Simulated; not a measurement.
# HfIr3: response properties, part 3 of 4

This session takes HfIr3 and sets out to relax the cell, tighten the relaxation for response calculations, get the zone-centre modes, read the electric field gradients at the nuclei and get the elastic tensor.

DFT LDA, scalar-relativistic, plane waves, PAW. The steps go on from the part before.

### 4 Tight relaxation for the response runs, with the smearing for a metal

The response runs start from a cell at rest, found with their own mesh and filling of the bands.

File input.yaml:

```yaml
crystal:
  lattice:
    - [3.8992900988, 0.0, 0.0]
    - [0.0, 3.8992900988, 0.0]
    - [0.0, 0.0, 3.8992900988]
  atoms:
    - { symbol: Hf, position: [0.0, 0.0, 0.0] }
    - { symbol: Ir, position: [0.0, 0.5, 0.5] }
    - { symbol: Ir, position: [0.5, 0.0, 0.5] }
    - { symbol: Ir, position: [0.5, 0.5, 0.0] }
basis:
  ecutwfc: 420
kpoints:
  mp_grid: { grid: [12, 12, 12] }
hamiltonian:
  xc: lda
scf:
  occupations: { method: fermi_dirac, width: 0.15 }
output:
  forces: true
  stress: true
  eigenvalues: true
relax:
  adjacent_minimum: "off"
  f_tol: 0.001
  max_steps: 60
  cell: { stress_tol: 0.01 }
```

Started as:

```bash
dft run input.yaml --threads 1 --pin off --max-ram 3072MiB --backend cpu --events-out ev --progress --plain --runs-dir out
```

The log of the run:

```text
Warning: RAYON_NUM_THREADS=1 ignored (pool sized by the plan → 1); use --threads N
band count auto-derived: 48 (N_el = 77.0; filled up to band 39; 47 by the electrons, moments and atoms)
Engine: dft, aarch64-unknown-linux-gnu
Pseudopotentials: kind: paw
Pseudopotential: Hf, paw, valence charge 26, recommended cutoff 420 eV (normal), Hf.paw
Pseudopotential: Ir, paw, valence charge 17, recommended cutoff 420 eV (normal), Ir.paw
Functional definition: SPW92
  exchange = slater_x
  correlation = pw_c
Crystal: 4 atoms, lattice volume = 59.287 Å³
Basis set: ecut = 420 eV, 1189 PW (Γ)
Bands: 48, of which v1, the nominal top of the filled ones, is band 39 counted from 1 (38 counted from 0)
Symmetry: 48 space group operations
Space group: Pm-3m (ITA 221), of the structure as read, at distance tolerance 3.9e-5 Å
k-points: 84 of 1728
Non-local potential: Hf, projectors of the file, l = 0: 3, l = 1: 2, l = 2: 2, l = 3: 3
Non-local potential: Ir, projectors of the file, l = 0: 3, l = 1: 2, l = 2: 2, l = 3: 1
PAW form: soft (Blöchl's): semilocal exchange-correlation on the pseudo side does not see the compensation charge
PAW frozen core: Hf, regenerated for the run's functional, and the local potential with it (the file was generated under x = pbe(κ = 0.804, μ = 0.2195149727645171), c = pbe(β = 0.06672455060314922))
PAW frozen core: Ir, regenerated for the run's functional, and the local potential with it (the file was generated under x = pbe(κ = 0.804, μ = 0.2195149727645171), c = pbe(β = 0.06672455060314922))
PAW one-centre angular grid: Hf, 590 points (default); XC on 64 Gauss nodes
PAW one-centre angular grid: Ir, 590 points (default); XC on 64 Gauss nodes
Initial density: superposition of atomic densities (neutral atoms: chi_scale 0, normalization atom), corrected by the library's trained network
Initial wavefunctions: pseudopotential atomic-orbital guess
Functional: x = slater, c = lda
SCF iter   1: F=—  HF=-50470.323568 eV  |F-HF|=—  |Δ(HF+E_count)|=         —  Δρ=6.22e-3  dr2=1.28e-2  ethr=1.77e-3  ⟨swp⟩=5.7  Hψ=13073  notcnv=0
preconditioner: auto → Kerker (q_TF=auto, 2.850 Å⁻¹)  [metal: Δε(μ)=0.006 eV  Ē_g=13.307 eV  σ=0.150 eV  W_gap=0.01  n_scr=26 (ndim 8)  ℏωp=34.4 eV  f_vac=0.000  D(μ)=2.70/eV (n_scr^D=26)]
SCF iter   2: F=—  HF=-50470.323224 eV  |F-HF|=—  |Δ(HF+E_count)|=   3.44e-4  Δρ=3.61e-3  dr2=5.55e-3  ethr=1.66e-5  ⟨swp⟩=2.0  Hψ=5834  notcnv=0
SCF iter   3: F=—  HF=-50470.322512 eV  |F-HF|=—  |Δ(HF+E_count)|=   7.12e-4  Δρ=8.81e-4  dr2=9.39e-4  ethr=7.20e-6  ⟨swp⟩=2.0  Hψ=4647  notcnv=0
SCF iter   4: F=—  HF=-50470.322025 eV  |F-HF|=—  |Δ(HF+E_count)|=   4.87e-4  Δρ=5.32e-4  dr2=1.70e-4  ethr=1.22e-6  ⟨swp⟩=2.0  Hψ=6372  notcnv=0
SCF iter   5: F=—  HF=-50470.321977 eV  |F-HF|=—  |Δ(HF+E_count)|=   4.80e-5  Δρ=7.68e-5  dr2=4.28e-6  ethr=2.21e-7  ⟨swp⟩=2.1  Hψ=5853  notcnv=0
SCF iter   6: F=—  HF=-50470.321971 eV  |F-HF|=—  |Δ(HF+E_count)|=   6.19e-6  Δρ=2.25e-5  dr2=1.46e-7  ethr=5.55e-9  ⟨swp⟩=2.0  Hψ=6868  notcnv=0
SCF iter   7: F=-50470.321971 eV  HF=-50470.321971 eV  |F-HF|=1.94e-9  |Δ(HF+E_count)|=   8.84e-8  Δρ=2.91e-6  dr2=6.68e-9  ethr=1.30e-10  ⟨swp⟩=5.4  Hψ=14408  notcnv=0
SCF 1 converged in 7 iterations: F = -50470.321971 eV  dr2 = 6.68e-9
relax step   1: F+E_penalty+E_count = -50470.32197091 eV  Δ(F+E_penalty+E_count) = +0.000e0 eV  max|allowed force component| = 2.643e-29 eV/Å  Δτ_max = 0.0000 Å  P = +0.389 GPa  Ω = 59.287 Å³  (7 SCF iters, dr2 threshold 1.00e-7 eV, accepted)
Crystal: 4 atoms, lattice volume = 59.514 Å³
Initial density: handed on by an earlier stage of this run
Initial wavefunctions: those handed on with the density
iter 1 solved again at ethr=1.02e-6 eV; its pass at ethr=3.10e-3 eV (dr2=7.86e-4 eV) is discarded
SCF iter   1: F=—  HF=-50470.321738 eV  |F-HF|=—  |Δ(HF+E_count)|=         —  Δρ=7.38e-4  dr2=7.64e-4  ethr=1.02e-6  ⟨swp⟩=2.2  Hψ=14161  notcnv=0
preconditioner: auto → Kerker (q_TF=auto, 2.848 Å⁻¹)  [metal: Δε(μ)=0.015 eV  Ē_g=13.261 eV  σ=0.150 eV  W_gap=0.02  n_scr=26 (ndim 8)  ℏωp=34.4 eV  f_vac=0.000  D(μ)=2.74/eV (n_scr^D=26)]
SCF iter   2: F=—  HF=-50470.321651 eV  |F-HF|=—  |Δ(HF+E_count)|=   8.66e-5  Δρ=4.37e-4  dr2=2.97e-4  ethr=9.92e-7  ⟨swp⟩=1.0  Hψ=4032  notcnv=0
SCF iter   3: F=—  HF=-50470.321590 eV  |F-HF|=—  |Δ(HF+E_count)|=   6.08e-5  Δρ=1.08e-4  dr2=1.49e-5  ethr=3.85e-7  ⟨swp⟩=2.0  Hψ=4715  notcnv=0
SCF iter   4: F=—  HF=-50470.321582 eV  |F-HF|=—  |Δ(HF+E_count)|=   8.23e-6  Δρ=6.60e-5  dr2=3.41e-6  ethr=1.93e-8  ⟨swp⟩=2.0  Hψ=6343  notcnv=0
iter 5 did not close the SCF: its close was put off for the readings that it lacked (scf_convergence_deferred on its scf_iter line)
SCF iter   5: F=-50470.321581 eV  HF=-50470.321581 eV  |F-HF|=9.11e-8  |Δ(HF+E_count)|=   7.04e-7  Δρ=1.56e-5  dr2=7.52e-8  ethr=4.42e-9  ⟨swp⟩=2.0  Hψ=7001  notcnv=0
SCF iter   6: F=-50470.321581 eV  HF=-50470.321581 eV  |F-HF|=2.11e-10  |Δ(HF+E_count)|=   5.36e-8  Δρ=2.20e-6  dr2=3.59e-9  ethr=9.76e-11  ⟨swp⟩=2.2  Hψ=12187  notcnv=0
SCF 2 converged in 6 iterations: F = -50470.321581 eV  dr2 = 3.59e-9
relax step   2: F+E_penalty+E_count = -50470.32158137 eV  Δ(F+E_penalty+E_count) = +3.895e-4 eV  max|allowed force component| = 9.466e-30 eV/Å  Δτ_max = 0.0000 Å  P = -0.831 GPa  Ω = 59.514 Å³  energy of the carried Pulay correction = -7.374e-5 eV  (6 SCF iters, dr2 threshold 3.79e-7 eV, rejected (line search))
Crystal: 4 atoms, lattice volume = 59.359 Å³
iter 1 solved again at ethr=4.78e-7 eV; its pass at ethr=3.10e-3 eV (dr2=3.68e-4 eV) is discarded
SCF iter   1: F=—  HF=-50470.322107 eV  |F-HF|=—  |Δ(HF+E_count)|=         —  Δρ=5.02e-4  dr2=3.52e-4  ethr=4.78e-7  ⟨swp⟩=2.2  Hψ=13959  notcnv=0
preconditioner: auto → Kerker (q_TF=auto, 2.849 Å⁻¹)  [metal: Δε(μ)=0.014 eV  Ē_g=13.284 eV  σ=0.150 eV  W_gap=0.02  n_scr=26 (ndim 8)  ℏωp=34.4 eV  f_vac=0.000  D(μ)=2.72/eV (n_scr^D=26)]
SCF iter   2: F=—  HF=-50470.322067 eV  |F-HF|=—  |Δ(HF+E_count)|=   4.07e-5  Δρ=2.98e-4  dr2=1.37e-4  ethr=4.57e-7  ⟨swp⟩=1.0  Hψ=4032  notcnv=0
SCF iter   3: F=—  HF=-50470.322038 eV  |F-HF|=—  |Δ(HF+E_count)|=   2.86e-5  Δρ=7.36e-5  dr2=6.84e-6  ethr=1.78e-7  ⟨swp⟩=2.0  Hψ=4732  notcnv=0
SCF iter   4: F=—  HF=-50470.322035 eV  |F-HF|=—  |Δ(HF+E_count)|=   2.95e-6  Δρ=4.49e-5  dr2=1.57e-6  ethr=8.89e-9  ⟨swp⟩=2.0  Hψ=6328  notcnv=0
SCF iter   5: F=—  HF=-50470.322035 eV  |F-HF|=—  |Δ(HF+E_count)|=   3.31e-7  Δρ=1.05e-5  dr2=3.39e-8  ethr=2.04e-9  ⟨swp⟩=2.0  Hψ=7002  notcnv=0
SCF iter   6: F=—  HF=-50470.322035 eV  |F-HF|=—  |Δ(HF+E_count)|=   2.45e-8  Δρ=1.49e-6  dr2=1.65e-9  ethr=4.40e-11  ⟨swp⟩=2.0  Hψ=4900  notcnv=0
SCF iter   7: F=—  HF=-50470.322035 eV  |F-HF|=—  |Δ(HF+E_count)|=  7.79e-10  Δρ=6.18e-7  dr2=2.73e-10  ethr=2.14e-12  ⟨swp⟩=2.0  Hψ=6320  notcnv=0
SCF iter   8: F=—  HF=-50470.322035 eV  |F-HF|=—  |Δ(HF+E_count)|=  1.75e-10  Δρ=1.39e-7  dr2=1.20e-11  ethr=1.00e-12  ⟨swp⟩=2.0  Hψ=5849  notcnv=0
SCF iter   9: F=—  HF=-50470.322035 eV  |F-HF|=—  |Δ(HF+E_count)|=  7.28e-12  Δρ=4.77e-8  dr2=1.68e-12  ethr=1.00e-12  ⟨swp⟩=5.0  Hψ=15544  notcnv=0
SCF iter  10: F=-50470.322035 eV  HF=-50470.322035 eV  |F-HF|=7.28e-12  |Δ(HF+E_count)|=  1.46e-11  Δρ=7.55e-9  dr2=2.80e-14  ethr=1.00e-12  ⟨swp⟩=4.0  Hψ=12761  notcnv=0
SCF 3 converged in 10 iterations: F = -50470.322035 eV  dr2 = 2.80e-14
relax step   3: F+E_penalty+E_count = -50470.32203466 eV  Δ(F+E_penalty+E_count) = -6.375e-5 eV  max|allowed force component| = 1.157e-29 eV/Å  Δτ_max = 0.0000 Å  P = -0.002 GPa  Ω = 59.359 Å³  energy of the carried Pulay correction = -2.350e-5 eV  (10 SCF iters, accepted)
Initial wavefunctions: pseudopotential atomic-orbital guess (no wavefunctions were taken with the density)
iter 1 solved again at ethr=2.84e-8 eV; its pass at ethr=3.10e-3 eV (dr2=2.19e-5 eV) is discarded
SCF iter   1: F=—  HF=-50470.322059 eV  |F-HF|=—  |Δ(HF+E_count)|=         —  Δρ=2.58e-6  dr2=6.26e-10  ethr=2.84e-8  ⟨swp⟩=3.7  Hψ=23970  notcnv=0
eigensolver tolerance schedule: the retry pair's looser diagonalisation over-reported the residual by 34981.56 of it (diagonalisation noise at 0.47 of the residual, at the tolerance the schedule requests for it); recorded, not acted on — ethr = c·dr2/N_el stays at c = 1.0e-1
preconditioner: auto → Kerker (q_TF=auto, 2.849 Å⁻¹)  [metal: Δε(μ)=0.015 eV  Ē_g=13.282 eV  σ=0.150 eV  W_gap=0.02  n_scr=26 (ndim 8)  ℏωp=34.4 eV  f_vac=0.000  D(μ)=2.72/eV (n_scr^D=26)]
SCF iter   2: F=—  HF=-50470.322061 eV  |F-HF|=—  |Δ(HF+E_count)|=   1.97e-6  Δρ=1.58e-6  dr2=3.39e-10  ethr=1.00e-12  ⟨swp⟩=3.0  Hψ=9975  notcnv=0
SCF iter   3: F=—  HF=-50470.322061 eV  |F-HF|=—  |Δ(HF+E_count)|=  8.00e-11  Δρ=8.72e-7  dr2=8.84e-11  ethr=1.00e-12  ⟨swp⟩=2.0  Hψ=4620  notcnv=0
SCF iter   4: F=—  HF=-50470.322061 eV  |F-HF|=—  |Δ(HF+E_count)|=  2.91e-11  Δρ=3.46e-7  dr2=1.54e-11  ethr=1.00e-12  ⟨swp⟩=1.0  Hψ=4032  notcnv=0
iter 5 did not close the SCF: its close was put off for the readings that it lacked (scf_convergence_deferred on its scf_iter line)
SCF iter   5: F=-50470.322061 eV  HF=-50470.322061 eV  |F-HF|=7.28e-12  |Δ(HF+E_count)|=  7.28e-12  Δρ=8.06e-8  dr2=8.59e-13  ethr=1.00e-12  ⟨swp⟩=1.0  Hψ=4032  notcnv=0
iter 6 did not close the SCF: its close was put off for the readings that it lacked (scf_convergence_deferred on its scf_iter line)
SCF iter   6: F=-50470.322061 eV  HF=-50470.322061 eV  |F-HF|=7.28e-12  |Δ(HF+E_count)|=  7.28e-12  Δρ=1.21e-8  dr2=1.77e-14  ethr=1.00e-12  ⟨swp⟩=1.0  Hψ=4032  notcnv=0
iter 7 did not close the SCF: its close was put off for the readings that it lacked (scf_convergence_deferred on its scf_iter line)
SCF iter   7: F=-50470.322061 eV  HF=-50470.322061 eV  |F-HF|=7.28e-12  |Δ(HF+E_count)|=  7.28e-12  Δρ=6.51e-10  dr2=8.66e-17  ethr=1.00e-12  ⟨swp⟩=1.0  Hψ=4032  notcnv=0
iter 8 did not close the SCF: its close was put off for the readings that it lacked (scf_convergence_deferred on its scf_iter line)
SCF iter   8: F=-50470.322061 eV  HF=-50470.322061 eV  |F-HF|=0.00e0  |Δ(HF+E_count)|=  1.46e-11  Δρ=2.04e-10  dr2=1.99e-17  ethr=1.00e-12  ⟨swp⟩=1.0  Hψ=4032  notcnv=0
SCF iter   9: F=-50470.322061 eV  HF=-50470.322061 eV  |F-HF|=7.28e-12  |Δ(HF+E_count)|=  1.46e-11  Δρ=5.56e-11  dr2=3.29e-18  ethr=1.00e-12  ⟨swp⟩=1.2  Hψ=8568  notcnv=0
SCF 4 converged in 9 iterations: F = -50470.322061 eV  dr2 = 3.29e-18
relax step   4: F+E_penalty+E_count = -50470.32206115 eV  Δ(F+E_penalty+E_count) = -2.650e-5 eV  max|allowed force component| = 6.574e-30 eV/Å  Δτ_max = 0.0000 Å  P = -0.002 GPa  Ω = 59.359 Å³  stress off target by 2.50e-3 GPa  SCF on the basis re-selected at this cell (its energy is not comparable with the rows above)  (9 SCF iters)
basis re-selected at this cell: Δ(F+E_penalty+E_count) = -2.650e-5 eV, ΔP = -0.001 GPa vs the last step (what re-selecting the basis moved, of the pressure what is left beyond the Pulay correction that the steps carried, after the strain that the cell walked since its last selection, with what the two solves' SCF thresholds leave and, on support functions, any second-order correction that the steps lacked; it is no measure of the basis error at this ecutwfc). This SCF's stress stands 2.50e-3 GPa from its target on what of the cell is left free (relax.cell.stress_tol is 1.00e-2 GPa) and its largest allowed force component is 6.57e-30 eV/Å (relax.f_tol is 1.00e-3 eV/Å): within both
SCF converged after 9 iterations
Free energy (F): -50470.322061 eV
Harris-Foulkes:  -50470.322061 eV  (|F-HF|=7.28e-12)
Internal energy: -50470.119386 eV  (E = F + TS)
E sigma→0 (E₀):  -50470.220724 eV
Entropy (-TS):   -0.202675 eV (-50.669 meV/atom)
Fermi energy:    25.093515 eV
--- Per-component energies (eV) ---
  E_band       = -61.170550
  E_kinetic    = 2302.807538
  E_local      = -7784.652006  (includes V_loc(G=0)·N_el)
  E_nonlocal   = -991.246555
  E_hartree    = 3444.195185
  E_xc         = -1101.226441
  E_vxc        = -1171.940482  (∫ρ·V_xc dr)
  E_paw        = -33547.690035  (= ΣΔE_a)
  E_vpaw       = 695.470439  (= ΣTr[D̂ρ^β])
  E_aug_tail   = 0.000147  (compensation charges beyond the density's cutoff)
  E_ewald      = -12795.999268
  E_core_change = 3.692049  (= ΣΔE_core)
  E_smearing   = -0.202675  (= −TS)
  E_closure    = 0.000000  (closes the sum)
  Σ components = -50470.322061   (vs F -50470.322061, Δ=0.00e0)
--- Forces (eV/Å), atoms counted from 1 ---
  atom   1  Hf     0.00000000    -0.00000000     0.00000000
  atom   2  Ir    -0.00000000     0.00000000     0.00000000
  atom   3  Ir     0.00000000     0.00000000    -0.00000000
  atom   4  Ir     0.00000000    -0.00000000    -0.00000000
  max |Σ_I F_I| component: 6.84e-30 eV/Å
--- Stress (GPa, compression-positive) ---
       -0.002500       0.000000       0.000000
        0.000000      -0.002500       0.000000
        0.000000       0.000000      -0.002500
  P = ⅓ Tr σ = -0.0025 GPa (-0.025 kbar)
--- Band table (eV; the first three rows and the last of 84) ---
  k-point 0: bands = ["-66.9882", "-66.9352", "-66.9352", "-35.9990", "-24.0247", "-24.0247", "-24.0247", "-23.7218", "-23.7218", "-23.7218", "-23.5695", "-23.5695", "-23.5695", "-4.7623", "-4.7623", "-4.7623", "14.0303", "14.0303", "14.0303", "14.0361", "14.0361", "14.0361", "14.0414", "15.3397", "18.4781", "18.5052", "18.5052", "19.1076", "19.1076", "19.1076", "22.6952", "22.6952", "22.6952", "25.0663", "25.0663", "26.4341", "27.0248", "27.0248", "27.0248", "28.0707", "28.0707", "28.0707", "29.9451", "29.9451", "31.9449", "31.9449", "31.9449", "36.4916"]
  k-point 1: bands = ["-66.9874", "-66.9360", "-66.9352", "-35.9990", "-24.0202", "-24.0202", "-24.0171", "-23.7231", "-23.7231", "-23.7222", "-23.5776", "-23.5728", "-23.5728", "-4.7697", "-4.7638", "-4.7638", "14.0290", "14.0298", "14.0298", "14.0345", "14.0360", "14.0360", "14.0406", "15.4470", "18.5367", "18.5743", "18.5919", "19.1499", "19.1795", "19.1795", "22.6210", "22.7442", "22.7442", "24.9705", "25.0803", "26.3261", "26.4092", "26.4092", "27.0251", "27.5187", "28.4596", "28.4596", "29.8678", "30.0120", "31.9241", "31.9353", "31.9353", "35.5076"]
  k-point 2: bands = ["-66.9851", "-66.9383", "-66.9352", "-35.9992", "-24.0075", "-24.0075", "-23.9951", "-23.7272", "-23.7272", "-23.7234", "-23.6010", "-23.5816", "-23.5816", "-4.7899", "-4.7678", "-4.7678", "14.0255", "14.0286", "14.0286", "14.0301", "14.0357", "14.0357", "14.0385", "15.7623", "18.6732", "18.7972", "18.8452", "19.2742", "19.3936", "19.3936", "22.4106", "22.8824", "22.8824", "24.6947", "25.1124", "25.4279", "25.4279", "26.0087", "26.3638", "27.0261", "28.6312", "28.6312", "29.6522", "29.8707", "31.8716", "32.1983", "32.1983", "34.4989"]
  k-point 83: bands = ["-66.9527", "-66.9527", "-66.9527", "-35.9961", "-24.1865", "-23.9648", "-23.9648", "-23.9648", "-23.6086", "-23.6086", "-23.5644", "-23.5644", "-23.5644", "-4.7993", "-4.7993", "-4.7993", "14.0299", "14.0299", "14.0299", "14.0350", "14.0350", "14.0350", "14.0364", "18.2081", "18.2081", "18.2081", "18.7951", "21.8119", "21.8119", "21.8119", "22.6308", "22.6308", "22.6308", "23.3203", "23.3203", "24.9199", "25.9834", "25.9834", "25.9834", "26.4719", "26.4719", "26.4719", "29.0857", "29.0857", "29.0857", "30.8540", "30.8540", "35.4145"]
--- Relaxed structure (3 steps of the walk, 2 accepted, 1 SCFs on fresh bases) ---
  F+E_penalty+E_count = -50470.32206115 eV   max|allowed force component| = 6.574e-30 eV/Å   (the final SCF, on the basis selected at the relaxed cell)
  cell:  # Å, volume = 59.3589 Å³
    - [3.9008735506882983, 1.2839532962581572e-34, 0.0]
    - [1.2839532962581572e-34, 3.9008735506882983, 0.0]
    - [0.0, 0.0, 3.9008735506882983]
  atoms:
    - { symbol: Hf, position: [-2.544386889017438e-47, 2.632124367949074e-48, 8.188831366952675e-49] }
    - { symbol: Ir, position: [-1.7105694144590052e-49, 0.5, 0.5] }
    - { symbol: Ir, position: [0.5, -6.489472716103851e-48, 0.5] }
    - { symbol: Ir, position: [0.5, 0.5, -3.3925158520232505e-48] }
```

Run time: 44 s. Hardware: 1 thread of Arm Neoverse V2, shared host; peak memory 0.46 GiB.

The steps of the relaxation:

| step | E - E(step 1) (eV/cell) | largest force component (eV/Å) | pressure (GPa) | volume (Å³) |
| --- | --- | --- | --- | --- |
| 1 | 0.0000 | 0.0000 | 0.39 | 59.29 |
| 2 | 0.0004 | 0.0000 | -0.83 | 59.51 |
| 3 | -0.0001 | 0.0000 | 0.00 | 59.36 |
| 4 | -0.0001 | 0.0000 | 0.00 | 59.36 |

Step 1 is the start. Step 4 repeats the geometry before it on a plane-wave basis chosen anew for that cell, so its energy need not be comparable with the rows above. Step 2 was tried and not accepted.

|  | before | after | change |
| --- | --- | --- | --- |
| a (Å) | 3.899 | 3.901 | 0.0 % |
| b (Å) | 3.899 | 3.901 | 0.0 % |
| c (Å) | 3.899 | 3.901 | 0.0 % |
| volume (Å³/atom) | 14.82 | 14.84 | +0.1 % |
| shortest distance (Å) | 2.757 | 2.758 | 0.0 % |
| space group (0.01 Å) | Pm-3m | Pm-3m | same |

The run keeps the 48 symmetry operations of the start, so it could not have lowered the symmetry.

### 5 Zone-centre modes

File input.yaml:

```yaml
crystal:
  lattice:
    - [3.9008735507, 0.0, 0.0]
    - [0.0, 3.9008735507, 0.0]
    - [0.0, 0.0, 3.9008735507]
  atoms:
    - { symbol: Hf, position: [0.0, 0.0, 0.0] }
    - { symbol: Ir, position: [0.0, 0.5, 0.5] }
    - { symbol: Ir, position: [0.5, 0.0, 0.5] }
    - { symbol: Ir, position: [0.5, 0.5, 0.0] }
basis:
  ecutwfc: 420
kpoints:
  mp_grid: { grid: [12, 12, 12] }
hamiltonian:
  xc: lda
scf:
  occupations: { method: fermi_dirac, width: 0.15 }
output:
  eigenvalues: true
phonons:
  method: dfpt
  eigenvectors: true
```

Started as:

```bash
dft run input.yaml --threads 1 --pin off --max-ram 3072MiB --backend cpu --events-out ev --progress --plain --runs-dir out
```

The log of the run, cut to the lines that bear on the results:

```text
Warning: RAYON_NUM_THREADS=1 ignored (pool sized by the plan → 1); use --threads N
band count auto-derived: 48 (N_el = 77.0; filled up to band 39; 47 by the electrons, moments and atoms)
zone centre: on kpoints.mp_grid the ground state, and the responses unless they are solved on pairs of k-points, stand on 343 of the mesh's 1728 k-points, reduced under 8 symmetry operations, with k and −k counted as one. Each operation leaves every solved displacement unchanged or reverses it
[...]
  k mesh reduced under 8 symmetry operations, with k and −k counted as one. Each operation leaves every solved displacement unchanged or reverses it
  ASR residual: 5.467e-4 → 0.000e0 eV/Å²; symmetrization residual: 9.940e-5 eV/Å²
  ASR residual per site (eV/Å²): 2.09e-4 5.47e-4 5.47e-4 5.47e-4
  Γ frequencies (cm⁻¹): 0.00 0.00 0.00 136.39 136.39 136.39 144.17 144.17 144.17 181.79 181.79 181.79
  non-analytic LO–TO correction: not included (Born effective charges unavailable; polar crystals: no LO–TO splitting at Γ)
```

It took 10 min on 1 thread of Arm Neoverse V2, shared host; peak memory 2.1 GiB.

The optical modes at Γ, the three translations left out (i: imaginary):

| cm⁻¹ | meV | modes |
| --- | --- | --- |
| 136 | 16.9 | 3 |
| 144 | 17.9 | 3 |
| 182 | 22.5 | 3 |

Displacements in the lowest optical mode (136 cm⁻¹), eigenvector over the root of the mass, scaled so that the longest move is 1. It is one member of a degenerate level, so its direction within the level is arbitrary.

| atom | x | y | z |
| --- | --- | --- | --- |
| Hf1 | 0.04 | 0.86 | 0.51 |
| Ir2 | -0.05 | 0.09 | 0.05 |
| Ir3 | 0.00 | -0.97 | 0.05 |
| Ir4 | 0.00 | 0.09 | -0.58 |

Displacements in the highest mode (182 cm⁻¹), eigenvector over the root of the mass, scaled so that the longest move is 1. It is one member of a degenerate level, so its direction within the level is arbitrary.

| atom | x | y | z |
| --- | --- | --- | --- |
| Hf1 | 0.00 | 0.15 | 0.99 |
| Ir2 | 0.00 | -0.12 | -0.79 |
| Ir3 | 0.00 | 0.10 | -0.79 |
| Ir4 | 0.00 | -0.12 | 0.66 |

### 6 Electric field gradients at the nuclei

Edit input.yaml of step 5 so:

```diff
@@ -19,5 +19,11 @@
 output:
+  forces: true
+  stress: true
   eigenvalues: true
-phonons:
-  method: dfpt
-  eigenvectors: true
+  efg: {}
+checkpoint:
+  read: start.run
+  write: ck
+  compress: false
+  write_wavefunctions: false
+  write_every: 100000
```

Started as:

```bash
dft run input.yaml --threads 1 --pin off --max-ram 3072MiB --backend cpu --events-out ev --progress --plain --runs-dir out
```

The log of the run, cut to the lines that bear on the results:

```text
Warning: RAYON_NUM_THREADS=1 ignored (pool sized by the plan → 1); use --threads N
band count auto-derived: 48 (N_el = 77.0; filled up to band 39; 47 by the electrons, moments and atoms)
Hf, Ir: output.efg is read without spin–orbit coupling, which moves field gradients at and beside such atoms by some per cent and up to a factor of two; PAW files take it under magnetization.noncollinear and magnetization.spin_orbit
[...]
[... 1 set-up line as earlier in the session ...]
[...]
            electrostatic potential = -14194.373272 V   contact ρ = none
  atom   2  Ir V_zz =    -1.282943   η = 0.0000   by run symmetry: allowed
            electrostatic potential = -15797.227648 V   contact ρ = none
  atom   3  Ir V_zz =    -1.282943   η = 0.0000   by run symmetry: allowed
            electrostatic potential = -15797.227648 V   contact ρ = none
  atom   4  Ir V_zz =    -1.282943   η = 0.0000   by run symmetry: allowed
            electrostatic potential = -15797.227648 V   contact ρ = none
--- Band table (eV; the first three rows and the last of 84) ---
[...]
```

It took 10 s on 1 thread of Arm Neoverse V2, shared host; peak memory 0.52 GiB.

One row a distinct site:

| atom | V_zz (10²¹ V/m²) | η |
| --- | --- | --- |
| Hf1 | 0.000 | zero by symmetry |
| Ir2 | -1.28 | 0.00 |

[end of part 3 of 4]
